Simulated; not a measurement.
# YSb: single points about a listed cell, part 2 of 2

A set of self-consistent runs on YSb under moves of single atoms, random distortions, further strains and shifts, swapped elements, distortions that keep the symmetry, to map its energy surface near the listed cell.

DFT PBE, scalar-relativistic, plane waves, PAW.

## 7. A distortion that keeps the symmetry

The COD entry's cell or inner coordinates are ideal or old and differ from later refinements, so a difference from it is no clean test against experiment.


The input, input.yaml:

```yaml
crystal:
  lattice:
    - [0.0, 3.0963618, 3.0963618]
    - [3.0963618, 0.0, 3.0963618]
    - [3.0963618, 3.0963618, 0.0]
  atoms:
    - { symbol: "Y", position: [0.5, 0.5, 0.5] }
    - { symbol: Sb, position: [0.0, 0.0, 0.0] }
basis:
  ecutwfc: 420
kpoints:
  mp_grid: { grid: [12, 12, 12] }
hamiltonian:
  xc: pbe
scf:
  occupations: { method: gaussian, width: 0.1 }
output:
  forces: true
  stress: true
  eigenvalues: true
  write_density: true
  write_potential: true
  elf: true
  volumetric_format: npy
```

Command:

```bash
$ dft run input.yaml --threads 1 --pin off --max-ram 1331MiB --backend cpu --events-out ev --progress --plain --runs-dir out
```

The program printed, shortened:

```text
Warning: RAYON_NUM_THREADS=1 ignored (pool sized by the plan → 1); use --threads N
[...]
Pseudopotentials: kind: paw
Pseudopotential: Y, paw, valence charge 11, recommended cutoff 420 eV (normal), Y.paw
Pseudopotential: Sb, paw, valence charge 15, recommended cutoff 420 eV (normal), Sb.paw
Functional definition: PBE
[...]
Crystal: 2 atoms, lattice volume = 59.372 Å³
Basis set: ecut = 420 eV, 1211 PW (Γ), exchange–correlation on 60×60×60 points (8 copies of the dense FFT grid, shifted against one another)
Bands: 17, of which v1, the nominal top of the filled ones, is band 13 counted from 1 (12 counted from 0)
Symmetry: 48 space group operations
Space group: Fm-3m (ITA 225), of the structure as read, at distance tolerance 3.9e-5 Å
k-points: 72 of 1728
[...]
SCF iter   1: F=—  HF=-10335.521582 eV  |F-HF|=—  |Δ(HF+E_count)|=         —  Δρ=1.11e-3  dr2=8.15e-4  ethr=1.77e-3  ⟨swp⟩=5.9  Hψ=6039  notcnv=0
[...]
SCF iter   6: F=-10335.520642 eV  HF=-10335.520642 eV  |F-HF|=7.81e-9  |Δ(HF+E_count)|=   4.13e-8  Δρ=4.72e-6  dr2=7.64e-9  ethr=3.85e-10  ⟨swp⟩=8.7  Hψ=7766  notcnv=0
[...]
SCF converged after 6 iterations
Free energy (F): -10335.520642 eV
[...]
E sigma→0 (E₀):  -10335.520042 eV
Entropy (-TS):   -0.001200 eV (-0.600 meV/atom)
Fermi energy:    10.048887 eV
[...]
--- Forces (eV/Å), atoms counted from 1 ---
  atom   1  Y      0.00000000    -0.00000000     0.00000000
  atom   2  Sb    -0.00000000     0.00000000    -0.00000000
[...]
--- Stress (GPa, compression-positive) ---
        0.338112       0.000000       0.000000
        0.000000       0.338112      -0.000000
        0.000000       0.000000       0.338112
  P = ⅓ Tr σ = 0.3381 GPa (3.381 kbar)
--- Band table (eV; the first three rows and the last of 72) ---
  k-point 0: bands = ["-32.8806", "-17.9778", "-17.9778", "-17.9455", "-17.9455", "-17.9455", "-12.8434", "-12.8434", "-12.8434", "0.1685", "10.7325", "10.7325", "10.7325", "11.1110", "11.1110", "11.1110", "11.6949"]
[...]
```

It took 13 s on 1 thread of an x86-64 CPU, shared host; peak memory 0.38 GiB.

Axes a, b and c in the maps are those of this run's conventional cell (a, b, c = 6.193, 6.193, 6.193 Å).

Density in a lattice plane of the grid's cell (edges 6.19 and 6.19 Å, at 0.000 of the third edge), which holds Y and Sb.

Ten even steps from '0' (0.08 e/Å³) to '9' (23.17 e/Å³):
```
531000000011111000000013
100000000000100000000000
000000000000000000000000
000000000000000000000000
000000000000000000000000
000000000000000000000000
000000000000000000000000
100000000000100000000000
111000000013531000000011
111000000026962000000011
111000000013531000000011
100000000000100000000000
000000000000000000000000
000000000000000000000000
000000000000000000000000
000000000000000000000000
000000000000000000000000
100000000000100000000000
531000000011111000000013
962000000011111000000026
```
Columns run along the first of these edges and rows up along the second, over one cell in 24 and 20 even steps from the bottom left corner. Atoms in the plane (fractional): Y at (0.00, 0.50), Y at (0.50, 0.00), Sb at (0.00, 0.00), Sb at (0.50, 0.50).

ELF in the same plane.

Ten even steps from '0' (0.00) to '9' (0.86):
```
001357524998789942575310
123467412589998521476432
445676410146764101467654
667765311112221111356776
555432223455555432223455
221111356776667765311112
764101467654445676410146
998521476432123467412589
789942575310001357524998
369952575300000357525996
789942575310001357524998
998521476432123467412589
764101467654445676410146
221111356776667765311112
555432223455555432223455
667765311112221111356776
445676410146764101467654
123467412589998521476432
001357524998789942575310
000357525996369952575300
```
Columns run along the first of these edges and rows up along the second, over one cell in 24 and 20 even steps from the bottom left corner. Atoms in the plane (fractional): Y at (0.00, 0.50), Y at (0.50, 0.00), Sb at (0.00, 0.00), Sb at (0.50, 0.50).

Both are smooth fields of the valence electrons: close to the nuclei they are not physical.

Maxima of ELF outside the ion cores: 0.66 beside Sb, off the lines to its neighbours, 1.4 Å from Sb; 0.64 on the Sb–Y line, 1.4 Å from Sb.

## 8. Variant: ecutrho_ratio 9, xc lda, scf.algorithm density_mixing

Edit input.yaml of step 7 so:

```diff
@@ -10,2 +10,3 @@
   ecutwfc: 420
+  ecutrho_ratio: 9
 kpoints:
@@ -13,12 +14,9 @@
 hamiltonian:
-  xc: pbe
+  xc: lda
 scf:
   occupations: { method: gaussian, width: 0.1 }
+  algorithm: density_mixing
 output:
   forces: true
+  eigenvalues: true
   stress: true
-  eigenvalues: true
-  write_density: true
-  write_potential: true
-  elf: true
-  volumetric_format: npy
```

Command:

```bash
$ dft run input.yaml --threads 1 --pin off --max-ram 1331MiB --backend cpu --events-out ev --progress --plain --runs-dir out
```

The program printed, shortened:

```text
Warning: RAYON_NUM_THREADS=1 ignored (pool sized by the plan → 1); use --threads N
[...]
[... 3 set-up lines as earlier in the session ...]
Functional definition: SPW92
[...]
Crystal: 2 atoms, lattice volume = 59.372 Å³
Basis set: ecut = 420 eV, 1211 PW (Γ)
Bands: 17, of which v1, the nominal top of the filled ones, is band 13 counted from 1 (12 counted from 0)
[... 2 set-up lines as earlier in the session ...]
k-points: 72 of 1728
[...]
SCF iter   1: F=—  HF=-10083.820729 eV  |F-HF|=—  |Δ(HF+E_count)|=         —  Δρ=5.63e-3  dr2=7.04e-3  ethr=1.77e-3  ⟨swp⟩=5.9  Hψ=6067  notcnv=0
[...]
SCF iter   6: F=-10083.817433 eV  HF=-10083.817433 eV  |F-HF|=2.56e-8  |Δ(HF+E_count)|=   9.63e-7  Δρ=8.01e-6  dr2=2.82e-8  ethr=3.85e-10  ⟨swp⟩=3.8  Hψ=6185  notcnv=0
[...]
SCF converged after 6 iterations
Free energy (F): -10083.817433 eV
[...]
E sigma→0 (E₀):  -10083.816831 eV
Entropy (-TS):   -0.001203 eV (-0.602 meV/atom)
Fermi energy:    9.739290 eV
[...]
--- Forces (eV/Å), atoms counted from 1 ---
  atom   1  Y      0.00000000    -0.00000000     0.00000000
  atom   2  Sb    -0.00000000    -0.00000000     0.00000000
[...]
--- Stress (GPa, compression-positive) ---
       -3.983810      -0.000000      -0.000000
        0.000000      -3.983810       0.000000
        0.000000      -0.000000      -3.983810
  P = ⅓ Tr σ = -3.9838 GPa (-39.838 kbar)
--- Band table (eV; the first three rows and the last of 72) ---
  k-point 0: bands = ["-33.0491", "-18.1757", "-18.1757", "-18.1420", "-18.1420", "-18.1420", "-13.0503", "-13.0503", "-13.0503", "-0.1767", "10.4413", "10.4413", "10.4413", "10.7739", "10.7739", "10.7739", "11.4027"]
[...]
```

Wall time 11 s (1 thread of an x86-64 CPU, shared host); peak memory 0.42 GiB.

```csv
run,ending,energy change,pressure (GPa),gap (eV),force (eV/Å),cycles,time
step 7,converged,-,0.3,0.00,0.00,6,13 s
variant,converged,not comparable,-4.0,0.00,0.00,6,11 s
```

A change of functional puts the total energy on another scale; the pressure goes from 0.3 to -4.0 GPa. The numerical grids changed too.

## 9. One atom moved

Against the listed cell: atom 1 (Y) moved by 0.23 Å.

The input, input.yaml:

```yaml
crystal:
  lattice:
    - [0.0, 3.095, 3.095]
    - [3.095, 0.0, 3.095]
    - [3.095, 3.095, 0.0]
  atoms:
    - { symbol: "Y", position: [0.5363489499, 0.5363489499, 0.4636510501] }
    - { symbol: Sb, position: [0.0, 0.0, 0.0] }
basis:
  ecutwfc: 420
kpoints:
  mp_grid: { grid: [10, 10, 10] }
hamiltonian:
  xc: pbe
scf:
  occupations: { method: gaussian, width: 0.1 }
output:
  forces: true
  stress: true
  eigenvalues: true
```

Command:

```bash
$ dft run input.yaml --threads 1 --pin off --max-ram 1331MiB --backend cpu --events-out ev --progress --plain --runs-dir out
```

The program printed, shortened:

```text
Warning: RAYON_NUM_THREADS=1 ignored (pool sized by the plan → 1); use --threads N
[...]
[... 4 set-up lines as earlier in the session ...]
[...]
Crystal: 2 atoms, lattice volume = 59.294 Å³
Basis set: ecut = 420 eV, 1139 PW (Γ), exchange–correlation on 60×60×60 points (8 copies of the dense FFT grid, shifted against one another)
Bands: 17, of which v1, the nominal top of the filled ones, is band 13 counted from 1 (12 counted from 0)
Symmetry: 8 space group operations
Space group: I4mm (ITA 107), of the structure as read, at distance tolerance 3.9e-5 Å
k-points: 102 of 1000 (time reversal used)
[...]
SCF iter   1: F=—  HF=-10335.391818 eV  |F-HF|=—  |Δ(HF+E_count)|=         —  Δρ=1.11e-3  dr2=9.42e-4  ethr=1.77e-3  ⟨swp⟩=6.0  Hψ=8652  notcnv=0
[...]
SCF iter   6: F=-10335.390840 eV  HF=-10335.390840 eV  |F-HF|=7.77e-10  |Δ(HF+E_count)|=   8.40e-9  Δρ=6.14e-6  dr2=1.97e-8  ethr=3.85e-10  ⟨swp⟩=6.3  Hψ=7444  notcnv=0
[...]
SCF converged after 6 iterations
Free energy (F): -10335.390840 eV
[...]
E sigma→0 (E₀):  -10335.390116 eV
Entropy (-TS):   -0.001449 eV (-0.725 meV/atom)
Fermi energy:    10.116237 eV
[...]
--- Forces (eV/Å), atoms counted from 1 ---
  atom   1  Y      0.00000000     0.00000000    -1.20033295
  atom   2  Sb    -0.00000000    -0.00000000     1.20031940
[...]
--- Stress (GPa, compression-positive) ---
        0.275139       0.000000       0.000000
        0.000000       0.275139       0.000000
        0.000000       0.000000       4.181501
  P = ⅓ Tr σ = 1.5773 GPa (15.773 kbar)
--- Band table (eV; the first three rows and the last of 102) ---
  k-point 0: bands = ["-32.8448", "-17.9695", "-17.9577", "-17.9296", "-17.9296", "-17.9265", "-12.8197", "-12.8109", "-12.8109", "0.1823", "10.2922", "10.2922", "10.3093", "11.1401", "11.6280", "11.6280", "11.7279"]
[...]
```

Wall time 18 s (1 thread of an x86-64 CPU, shared host); peak memory 0.43 GiB.

## 10. Summary of results

What follows sums up all 2 parts.

```
step                                                case  energy (meV/atom)  pressure (GPa)  largest force (eV/Å)  gap on the mesh (eV)
   2              random moves and strain, cell strained               +0.0             2.0                  0.62                  0.00
   4  substitution of an element, cell strained: Sb → As                n/a            -6.0                  0.00                  0.00
   6                      a distortion of lower symmetry              +32.0            -3.6                  0.54                  0.00
   7                a distortion that keeps the symmetry             -23.2*             0.3                  0.00                  0.00
   9                                      one atom moved              +41.7             1.6                  1.20                  0.00
```

Energies are counted from step 2, with the smearing taken to zero; a star marks another k mesh, which can shift energies by itself, so starred rows don't rank against the others. Other atoms or functionals have another zero of energy (n/a). A gap of 0.00 means none on the mesh at this level.

In words: Among the distorted cells of the listed formula and level the largest force, 1.20 eV/Å, comes in step 9, shared by 2 atoms. The pressure is 2.0 GPa in the smallest cell and -3.6 GPa in the largest; between them shape and moved atoms count too. The distorted cells of the listed formula and level show no gap on the mesh. The runs treat Sb without spin-orbit coupling.
